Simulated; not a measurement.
# CsPbCl3: the dielectric function from several functionals, part 2 of 4

How does CsPbCl3 absorb light if electrons and holes don't interact? Plan: HSE06 for the gap; optics with PBE on 4×4×4; optics with r2SCAN on 4×4×4; optics with PBE and scissors to the HSE06 gap on 4×4×4; optics with PBE with spin-orbit coupling on 4×4×4.

Plane waves, PAW; no local fields, no excitons; no spin-orbit coupling unless a run is so named.

### 3 Optics, PBE

Input file input.yaml:

```yaml
crystal:
  lattice:
    - [5.676729288, 0.0, 0.0]
    - [0.0, 5.676729288, 0.0]
    - [0.0, 0.0, 5.676729288]
  atoms:
    - { symbol: Cs, position: [0.0, 0.0, 0.0] }
    - { symbol: Pb, position: [0.5, 0.5, 0.5] }
    - { symbol: Cl, position: [0.5, 0.5, 0.0] }
    - { symbol: Cl, position: [0.0, 0.5, 0.5] }
    - { symbol: Cl, position: [0.5, 0.0, 0.5] }
kpoints:
  mp_grid: { grid: [4, 4, 4] }
hamiltonian:
  xc: pbe
scf:
  occupations: { method: fixed }
output:
  optics:
    e_range: [0, 14]
    de: 0.05
    sigma: 0.1
    bands: { spectra_wanted_up_to: 14 }
```

Run with:

```bash
dft run input.yaml --threads 4 --pin off --max-ram 5529MiB --backend cpu --events-out ev --progress --plain --runs-dir out
```

Standard output:

```text
Warning: RAYON_NUM_THREADS=4 ignored (pool sized by the plan → 4); use --threads N
Engine: dft, x86_64-unknown-linux-gnu
Pseudopotentials: kind: paw
Pseudopotential: Cs, paw, valence charge 9, recommended cutoff 420 eV (normal), Cs.paw
Pseudopotential: Pb, paw, valence charge 14, recommended cutoff 420 eV (normal), Pb.paw
Pseudopotential: Cl, paw, valence charge 7, recommended cutoff 420 eV (normal), Cl.paw
Functional definition: PBE
  parameter kappa = 0.804
  parameter beta = 0.06672455060314922
  exchange = pbe_x(kappa = kappa, mu = beta*pi^2/3)
  correlation = pbe_c(beta = beta)
Crystal: 5 atoms, lattice volume = 182.934 Å³
Basis set: ecut = 420 eV, 3575 PW (Γ)
Bands: 27, of which v1, the nominal top of the filled ones, is band 22 counted from 1 (21 counted from 0)
Symmetry: 48 space group operations
Space group: Pm-3m (ITA 221), of the structure as read, at distance tolerance 5.7e-5 Å
k-points: 10 of 64
Non-local potential: Cs, projectors of the file, l = 0: 3, l = 1: 2, l = 2: 2, l = 3: 2
Non-local potential: Pb, projectors of the file, l = 0: 2, l = 1: 2, l = 2: 2, l = 3: 2
Non-local potential: Cl, projectors of the file, l = 0: 2, l = 1: 2, l = 2: 2
PAW form: soft (Blöchl's): semilocal exchange-correlation on the pseudo side does not see the compensation charge
PAW one-centre angular grid: Cs, 194 points (default); XC on 64 Gauss nodes
PAW one-centre angular grid: Pb, 590 points (default); XC on 64 Gauss nodes
PAW one-centre angular grid: Cl, 110 points (default); XC on 64 Gauss nodes
Initial density: superposition of atomic densities (neutral atoms: chi_scale 0, normalization atom), corrected by the library's trained network
Initial wavefunctions: pseudopotential atomic-orbital guess
Functional: x = pbe(κ = 0.804, μ = 0.2195149727645171), c = pbe(β = 0.06672455060314922)
SCF iter   1: F=—  HF=-20823.311589 eV  |F-HF|=—  |Δ(HF+E_count)|=         —  Δρ=4.86e-4  dr2=4.99e-4  ethr=1.77e-3  ⟨swp⟩=4.8  Hψ=1114  notcnv=0  defer=24
preconditioner: auto → Resta (q_TF=auto, 2.152 Å⁻¹)  ε∞=2.8  [insulator: Δε(μ)=2.098 eV  Ē_g=13.138 eV  n_scr=26 (ndim 8)  ℏωp=17.8 eV  f_vac=0.069  ε∞_Penn≈2.8]
SCF iter   2: F=—  HF=-20823.310450 eV  |F-HF|=—  |Δ(HF+E_count)|=   1.14e-3  Δρ=2.17e-4  dr2=9.95e-5  ethr=1.13e-6  ⟨swp⟩=3.0  Hψ=651  notcnv=0  defer=28
SCF iter   3: F=—  HF=-20823.310489 eV  |F-HF|=—  |Δ(HF+E_count)|=   3.87e-5  Δρ=8.26e-5  dr2=7.93e-6  ethr=2.26e-7  ⟨swp⟩=2.0  Hψ=472  notcnv=0  defer=25
SCF iter   4: F=—  HF=-20823.310512 eV  |F-HF|=—  |Δ(HF+E_count)|=   2.36e-5  Δρ=2.97e-5  dr2=1.13e-6  ethr=1.80e-8  ⟨swp⟩=2.4  Hψ=431  notcnv=0  defer=23
SCF iter   5: F=—  HF=-20823.310519 eV  |F-HF|=—  |Δ(HF+E_count)|=   6.58e-6  Δρ=3.84e-6  dr2=2.59e-8  ethr=2.56e-9  ⟨swp⟩=2.0  Hψ=441  notcnv=0  defer=19
SCF iter   6: F=—  HF=-20823.310519 eV  |F-HF|=—  |Δ(HF+E_count)|=   9.74e-8  Δρ=6.39e-7  dr2=1.39e-9  ethr=5.88e-11  ⟨swp⟩=2.0  Hψ=476  notcnv=0  defer=19
SCF iter   7: F=—  HF=-20823.310519 eV  |F-HF|=—  |Δ(HF+E_count)|=   1.66e-9  Δρ=2.00e-7  dr2=8.88e-11  ethr=3.17e-12  ⟨swp⟩=2.2  Hψ=489  notcnv=0  defer=19
SCF iter   8: F=-20823.310519 eV  HF=-20823.310519 eV  |F-HF|=1.09e-11  |Δ(HF+E_count)|=  7.28e-11  Δρ=4.21e-8  dr2=4.89e-12  ethr=1.00e-12  ⟨swp⟩=11.1  Hψ=1308  notcnv=0
SCF 1 converged in 8 iterations: F = -20823.310519 eV  dr2 = 4.89e-12
NSCF: frozen V_eff on 10 k-points
Optics k sum: 0 of 10 k-points
[...]
output.optics: what the bands over the 74 summed would add to eps1, eps2 and the energy-loss function is held between a lower and an upper bound (6 Lanczos steps). eps1, eps2 and their loss function (loss_summed_bands) are given on every row as the summed bands alone make them. Along an axis, on a row where the two bounds hold the loss function to about 1 % of the greater of itself and 0.5 % of |1/eps|, its cell (loss_completed) is given, with the completed eps1 and eps2 that it is formed of (a cell that is left empty reads nan in the table and null in the record). The two bounds hold it so along every axis on all 281 rows up to 14.000 eV. The run works to bound the rows up to 14.000 eV and no higher ones: a peak of the loss function over that energy may be left empty with no warning. To have the run work for it, set output.optics.bands.spectra_wanted_up_to to a higher energy. perfect_screening_sum, loss_f_sum_n_eff and, beside carriers, perfect_screening_limit are those of loss_summed_bands: over the bounded function the two sums would run over rows that are not all bounded, and lack what the bands left out lay past the top of the energy grid. Bounded is said of the bands left out alone, which are those that the basis at basis.ecutwfc holds: it says nothing of that cutoff, of the k-point mesh, of what the sum inside its cells errs by (eps2_relative_error), of the factors of all_electron_strengths, nor of how far the SCF is converged. The bands left out are taken at the k-points, and what their mean over the points' cells stands off that by is in neither bound: the run's estimate of it, which the test of a row counts in, is 0.03 % of |eps| at the most among the values given; where the mean stood off by over 0.5 % the points' spread read 0.1 to 3 times that
SCF converged after 8 iterations
Free energy (F): -20823.310519 eV
Harris-Foulkes:  -20823.310519 eV  (|F-HF|=1.09e-11)
Internal energy: -20823.310519 eV  (E = F + TS)
E sigma→0 (E₀):  -20823.310519 eV
Fermi energy:    3.553719 eV
--- Per-component energies (eV) ---
  E_band       = -248.254998
  E_kinetic    = 911.928422
  E_local      = -2712.952452  (includes V_loc(G=0)·N_el)
  E_nonlocal   = 465.630830
  E_hartree    = 1026.681419
  E_xc         = -717.864382
  E_vxc        = -626.277350  (∫ρ·V_xc dr)
  E_paw        = -17446.610790  (= ΣΔE_a)
  E_vpaw       = -339.947630  (= ΣTr[D̂ρ^β])
  E_aug_tail   = 0.000322  (compensation charges beyond the density's cutoff)
  E_ewald      = -2350.123886
  E_smearing   = -0.000000  (= −TS)
  E_closure    = -0.000000  (closes the sum)
  Σ components = -20823.310519   (vs F -20823.310519, Δ=0.00e0)
--- Band table (eV; the first three rows and the last of 10) ---
  k-point 0: bands = ["-17.6173", "-13.0989", "-13.0989", "-12.9061", "-12.9061", "-12.9061", "-11.2594", "-10.4985", "-10.4985", "-4.4126", "-4.4126", "-4.4126", "-2.9698", "-0.7555", "-0.7555", "-0.7555", "1.2052", "1.2052", "1.2052", "1.2950", "1.2950", "1.2950", "7.0804", "8.0956", "8.0956", "8.9868", "8.9868"]
  k-point 1: bands = ["-17.6165", "-13.0989", "-13.0574", "-12.9067", "-12.9067", "-12.9061", "-11.1901", "-10.6401", "-10.4976", "-4.4079", "-4.4041", "-4.4041", "-3.4928", "-0.7190", "-0.7190", "0.2061", "1.1527", "1.1580", "1.1580", "1.2465", "1.2465", "1.3630", "7.5363", "8.2660", "8.4769", "8.5568", "8.9941"]
  k-point 2: bands = ["-17.6156", "-13.0988", "-13.0144", "-12.9073", "-12.9073", "-12.9061", "-11.0293", "-10.8751", "-10.4967", "-4.4032", "-4.3955", "-4.3955", "-3.8282", "-0.6806", "-0.6806", "0.6701", "1.1021", "1.1077", "1.1077", "1.2003", "1.2003", "2.0036", "6.6425", "8.4061", "8.9234", "8.9234", "8.9511"]
  k-point 9: bands = ["-17.6129", "-12.9605", "-12.9605", "-12.9085", "-12.9085", "-12.9085", "-10.8723", "-10.8723", "-10.8723", "-5.1546", "-4.4586", "-4.4586", "-4.4586", "0.6559", "0.6559", "0.6559", "1.0497", "1.0497", "1.6027", "1.6027", "1.6027", "3.5537", "5.6418", "5.6418", "5.6418", "8.8375", "9.2970"]
```

It took 14 s on 4 threads of Intel Xeon Platinum 8488C (Sapphire Rapids), shared host; peak memory 1.1 GiB.

From the head of optics.tsv:

```
# eps_inf(xx yy zz) = 4.141897 4.141897 4.141897
# eps_inf_bands = all
# eps_inf_summed_bands(xx yy zz) = 4.088618 4.088618 4.088618
# eps_inf_completed(xx yy zz) = 4.141897 4.141897 4.141897
# eps2_relative_error = 0.0021
# eps_inf_relative_error = 0.0044
# f_sum_n_eff(xx yy zz) = 32.885180 32.885180 32.885180 of n_electrons = 44.000000
# n_bands = 74
# n_bands_set_by = photon_energy
# valid_up_to_ev = 20.084029
# least_direct_gap_ev = 2.088121e0 at k(fractional) = -0.500000 -0.500000 -0.500000, k_point = 9, channel = 0, bands = 21 22 (counted from 0)
```

The dielectric function from optics.tsv (isotropic), one row in 9 (narrow peaks fall between the rows):

```
E (eV)  ε₂ xx  ε₁ xx
  1.85   0.00   4.74
  2.30   0.59   5.35
  2.75   1.18   5.52
  3.20   2.17   5.85
  3.65   3.27   4.52
  4.10   3.34   4.12
  4.55   3.84   3.36
  5.00   3.57   2.73
  5.45   2.83   1.46
  5.90   2.26   1.92
  6.35   2.22   1.59
  6.80   1.65   2.35
  7.25   2.02   2.13
  7.70   2.93   3.00
  8.15   2.93   1.30
  8.60   2.16   0.87
  9.05   1.46   0.83
  9.50   1.42   1.90
  9.95   1.63   1.85
 10.40   1.92   2.36
 10.85   3.86   1.25
 11.30   1.79   0.86
 11.75   2.20   1.38
 12.20   1.93   0.78
 12.65   2.28   1.37
 13.10   2.26   1.39
 13.55   2.70   1.05
 14.00   3.08  -0.12
```

Tallest peaks of ε₂: 3.9 at 4.60 eV, 3.9 at 5.15 eV, 3.9 at 10.80 eV.

### 4 Optics, r2SCAN

Edit input.yaml of step 3 so:

```diff
@@ -14,3 +14,3 @@
 hamiltonian:
-  xc: pbe
+  xc: r2scan
 scf:
```

Run with:

```bash
dft run input.yaml --threads 4 --pin off --max-ram 5529MiB --backend cpu --events-out ev --progress --plain --runs-dir out
```

Standard output:

```text
Warning: RAYON_NUM_THREADS=4 ignored (pool sized by the plan → 4); use --threads N
Engine: dft, x86_64-unknown-linux-gnu
Pseudopotentials: kind: paw
Pseudopotential: Cs, paw, valence charge 9, recommended cutoff 500 eV (meta_gga), Cs.paw
Pseudopotential: Pb, paw, valence charge 14, recommended cutoff 500 eV (meta_gga), Pb.paw
Pseudopotential: Cl, paw, valence charge 7, recommended cutoff 500 eV (meta_gga), Cl.paw
Functional definition: r2SCAN
  parameter k0 = 0.174
  parameter k1 = 0.065
  parameter a1 = 4.9479
  exchange = r2scan_x(k0 = k0, k1 = k1, a1 = a1)
  correlation = r2scan_c
Crystal: 5 atoms, lattice volume = 182.934 Å³
Basis set: ecut = 500 eV, 4697 PW (Γ), exchange–correlation on 180×180×180 points (64 copies of the dense FFT grid, shifted against one another)
Bands: 27, of which v1, the nominal top of the filled ones, is band 22 counted from 1 (21 counted from 0)
Symmetry: 48 space group operations
Space group: Pm-3m (ITA 221), of the structure as read, at distance tolerance 5.7e-5 Å
k-points: 10 of 64
Non-local potential: Cs, projectors of the file, l = 0: 3, l = 1: 2, l = 2: 2, l = 3: 2
Non-local potential: Pb, projectors of the file, l = 0: 2, l = 1: 2, l = 2: 2, l = 3: 2
Non-local potential: Cl, projectors of the file, l = 0: 2, l = 1: 2, l = 2: 2
PAW form: soft (Blöchl's): semilocal exchange-correlation on the pseudo side does not see the compensation charge
PAW frozen core: Cs, regenerated for the run's functional (the file was generated under x = pbe(κ = 0.804, μ = 0.2195149727645171), c = pbe(β = 0.06672455060314922))
PAW frozen core: Pb, regenerated for the run's functional (the file was generated under x = pbe(κ = 0.804, μ = 0.2195149727645171), c = pbe(β = 0.06672455060314922))
PAW frozen core: Cl, regenerated for the run's functional (the file was generated under x = pbe(κ = 0.804, μ = 0.2195149727645171), c = pbe(β = 0.06672455060314922))
PAW one-centre angular grid: Cs, 302 points (default); XC on 160 Gauss nodes
PAW one-centre angular grid: Pb, 590 points (default); XC on 160 Gauss nodes
PAW one-centre angular grid: Cl, 302 points (default); XC on 160 Gauss nodes
Initial density: superposition of atomic densities (neutral atoms: chi_scale 0, normalization atom), corrected by the library's trained network
Initial wavefunctions: pseudopotential atomic-orbital guess
Functional: x = r2scan, c = r2scan; τ floored in thin density (d = 2e-4 eV/Å³)
SCF iter   1: F=—  HF=-20866.129936 eV  |F-HF|=—  |Δ(HF+E_count)|=         —  Δρ=4.44e-3  dr2=2.37e-2  dr2_τ=5.83e-3  ethr=1.77e-3  ⟨swp⟩=4.8  Hψ=1133  notcnv=0  defer=24
preconditioner: auto → Resta (q_TF=auto, 2.152 Å⁻¹)  ε∞=2.6  [insulator: Δε(μ)=2.427 eV  Ē_g=13.963 eV  n_scr=26 (ndim 8)  ℏωp=17.8 eV  f_vac=0.073  ε∞_Penn≈2.6]
SCF iter   2: F=—  HF=-20866.153437 eV  |F-HF|=—  |Δ(HF+E_count)|=   2.35e-2  Δρ=2.02e-3  dr2=5.51e-3  dr2_τ=2.29e-4  ethr=5.38e-5  ⟨swp⟩=3.0  Hψ=619  notcnv=0  defer=28
SCF iter   3: F=—  HF=-20866.152776 eV  |F-HF|=—  |Δ(HF+E_count)|=   6.61e-4  Δρ=5.24e-4  dr2=3.72e-4  dr2_τ=5.52e-5  ethr=1.25e-5  ⟨swp⟩=2.5  Hψ=454  notcnv=0  defer=28
SCF iter   4: F=—  HF=-20866.152805 eV  |F-HF|=—  |Δ(HF+E_count)|=   2.92e-5  Δρ=7.97e-5  dr2=1.26e-5  dr2_τ=1.71e-6  ethr=8.45e-7  ⟨swp⟩=2.0  Hψ=454  notcnv=0  defer=28
SCF iter   5: F=—  HF=-20866.152804 eV  |F-HF|=—  |Δ(HF+E_count)|=   1.72e-6  Δρ=2.15e-5  dr2=7.35e-7  dr2_τ=6.33e-8  ethr=2.87e-8  ⟨swp⟩=2.1  Hψ=447  notcnv=0  defer=21
SCF iter   6: F=—  HF=-20866.152764 eV  |F-HF|=—  |Δ(HF+E_count)|=   3.95e-5  Δρ=3.42e-6  dr2=3.42e-8  dr2_τ=1.59e-9  ethr=1.67e-9  ⟨swp⟩=2.0  Hψ=455  notcnv=0  defer=17
SCF iter   7: F=—  HF=-20866.152764 eV  |F-HF|=—  |Δ(HF+E_count)|=   1.02e-8  Δρ=7.28e-7  dr2=2.29e-9  dr2_τ=7.48e-11  ethr=7.77e-11  ⟨swp⟩=2.1  Hψ=466  notcnv=0  defer=17
SCF iter   8: F=—  HF=-20866.152764 eV  |F-HF|=—  |Δ(HF+E_count)|=  9.79e-10  Δρ=1.47e-7  dr2=5.43e-11  dr2_τ=5.86e-12  ethr=5.21e-12  ⟨swp⟩=2.0  Hψ=458  notcnv=0  defer=17
SCF iter   9: F=-20866.152764 eV  HF=-20866.152764 eV  |F-HF|=1.46e-11  |Δ(HF+E_count)|=  1.02e-10  Δρ=3.01e-8  dr2=2.42e-12  dr2_τ=1.01e-13  ethr=1.00e-12  ⟨swp⟩=11.7  Hψ=1326  notcnv=0
SCF 1 converged in 9 iterations: F = -20866.152764 eV  dr2 = 2.42e-12
NSCF: frozen V_eff on 10 k-points
Optics k sum: 0 of 10 k-points
[...]
output.optics: what the bands over the 74 summed would add to eps1, eps2 and the energy-loss function is held between a lower and an upper bound (6 Lanczos steps). eps1, eps2 and their loss function (loss_summed_bands) are given on every row as the summed bands alone make them. Along an axis, on a row where the two bounds hold the loss function to about 1 % of the greater of itself and 0.5 % of |1/eps|, its cell (loss_completed) is given, with the completed eps1 and eps2 that it is formed of (a cell that is left empty reads nan in the table and null in the record). The two bounds hold it so along every axis on all 281 rows up to 14.000 eV. The run works to bound the rows up to 14.000 eV and no higher ones: a peak of the loss function over that energy may be left empty with no warning. To have the run work for it, set output.optics.bands.spectra_wanted_up_to to a higher energy. perfect_screening_sum, loss_f_sum_n_eff and, beside carriers, perfect_screening_limit are those of loss_summed_bands: over the bounded function the two sums would run over rows that are not all bounded, and lack what the bands left out lay past the top of the energy grid. Bounded is said of the bands left out alone, which are those that the basis at basis.ecutwfc holds: it says nothing of that cutoff, of the k-point mesh, of what the sum inside its cells errs by (eps2_relative_error), of the factors of all_electron_strengths, nor of how far the SCF is converged. The bands left out are taken at the k-points, and what their mean over the points' cells stands off that by is in neither bound: the run's estimate of it, which the test of a row counts in, is 0.02 % of |eps| at the most among the values given; where the mean stood off by over 0.5 % the points' spread read 0.1 to 3 times that
SCF converged after 9 iterations
Free energy (F): -20866.152764 eV
Harris-Foulkes:  -20866.152764 eV  (|F-HF|=1.46e-11)
Internal energy: -20866.152764 eV  (E = F + TS)
E sigma→0 (E₀):  -20866.152764 eV
Fermi energy:    3.331900 eV
--- Per-component energies (eV) ---
  E_band       = -274.730890
  E_kinetic    = 910.015037
  E_local      = -2711.385047  (includes V_loc(G=0)·N_el)
  E_nonlocal   = 465.012750
  E_hartree    = 1026.732095
  E_xc         = -684.617110
  E_vxc        = -689.039392  (∫ρ·V_xc dr)
  E_paw        = -17522.392886  (= ΣΔE_a)
  E_vpaw       = -341.883677  (= ΣTr[D̂ρ^β])
  E_aug_tail   = 0.000122  (compensation charges beyond the density's cutoff)
  E_vtau       = 39.085131  (kinetic-family band-sum trace: ∫τ·v_τ [+ j·A + Jᵃ·Aᵃ] dr)
  E_ewald      = -2350.123886
  E_core_change = 0.606161  (= ΣΔE_core)
  E_smearing   = -0.000000  (= −TS)
  E_closure    = 0.000000  (closes the sum)
  Σ components = -20866.152764   (vs F -20866.152764, Δ=0.00e0)
--- Band table (eV; the first three rows and the last of 10) ---
  k-point 0: bands = ["-18.4751", "-13.9485", "-13.9485", "-13.7384", "-13.7384", "-13.7384", "-12.2089", "-11.4205", "-11.4205", "-4.9135", "-4.9135", "-4.9135", "-3.2179", "-1.1610", "-1.1610", "-1.1610", "0.7931", "0.7931", "0.7931", "0.8873", "0.8873", "0.8873", "7.3300", "8.2255", "8.2255", "9.1984", "9.1984"]
  k-point 1: bands = ["-18.4742", "-13.9484", "-13.9007", "-13.7390", "-13.7390", "-13.7384", "-12.1388", "-11.5716", "-11.4196", "-4.9077", "-4.9048", "-4.9048", "-3.8003", "-1.1227", "-1.1227", "-0.1524", "0.7418", "0.7466", "0.7466", "0.8383", "0.8383", "0.9848", "7.7855", "8.4762", "8.6197", "8.7067", "9.2050"]
  k-point 2: bands = ["-18.4732", "-13.9483", "-13.8510", "-13.7397", "-13.7397", "-13.7384", "-11.9661", "-11.8274", "-11.4187", "-4.9019", "-4.8960", "-4.8960", "-4.1593", "-1.0824", "-1.0824", "0.2788", "0.6921", "0.6965", "0.6965", "0.7916", "0.7916", "1.6866", "6.8228", "8.6462", "9.1103", "9.1310", "9.1310"]
  k-point 9: bands = ["-18.4703", "-13.7867", "-13.7867", "-13.7409", "-13.7409", "-13.7409", "-11.8249", "-11.8249", "-11.8249", "-5.5598", "-4.9601", "-4.9601", "-4.9601", "0.2352", "0.2352", "0.2352", "0.6423", "0.6423", "1.2017", "1.2017", "1.2017", "3.3319", "5.7950", "5.7950", "5.7950", "9.1882", "9.5536"]
```

Wall time 28 s (4 threads of Intel Xeon Platinum 8488C (Sapphire Rapids), shared host); peak memory 1.4 GiB.

From the head of optics.tsv:

```
# eps_inf(xx yy zz) = 3.732835 3.732835 3.732835
# eps_inf_bands = all
# eps_inf_summed_bands(xx yy zz) = 3.682045 3.682045 3.682045
# eps_inf_completed(xx yy zz) = 3.732835 3.732835 3.732835
# eps2_relative_error = 0.0024
# eps_inf_relative_error = 0.0048
# f_sum_n_eff(xx yy zz) = 34.546829 34.546829 34.546829 of n_electrons = 44.000000
# n_bands = 74
# n_bands_set_by = photon_energy
# valid_up_to_ev = 21.085697
# least_direct_gap_ev = 2.463069e0 at k(fractional) = -0.500000 -0.500000 -0.500000, k_point = 9, channel = 0, bands = 21 22 (counted from 0)
```

The dielectric function from optics.tsv (isotropic), one row in 15 (narrow peaks fall between the rows):

```
E (eV)  ε₂ xx  ε₁ xx
  2.20   0.00   4.30
  2.95   0.81   4.92
  3.70   2.19   5.33
  4.45   2.74   3.78
  5.20   3.05   2.79
  5.95   2.76   1.63
  6.70   2.07   2.08
  7.45   1.67   2.53
  8.20   2.30   2.78
  8.95   2.57   1.64
  9.70   1.61   0.93
 10.45   1.48   1.73
 11.20   2.39   2.84
 11.95   1.74   0.81
 12.70   2.30   1.02
 13.45   2.14   1.05
```

Tallest peaks of ε₂: 3.4 at 5.70 eV, 3.2 at 8.45 eV, 3.5 at 11.40 eV.

(Continued in part 3 of 4.)
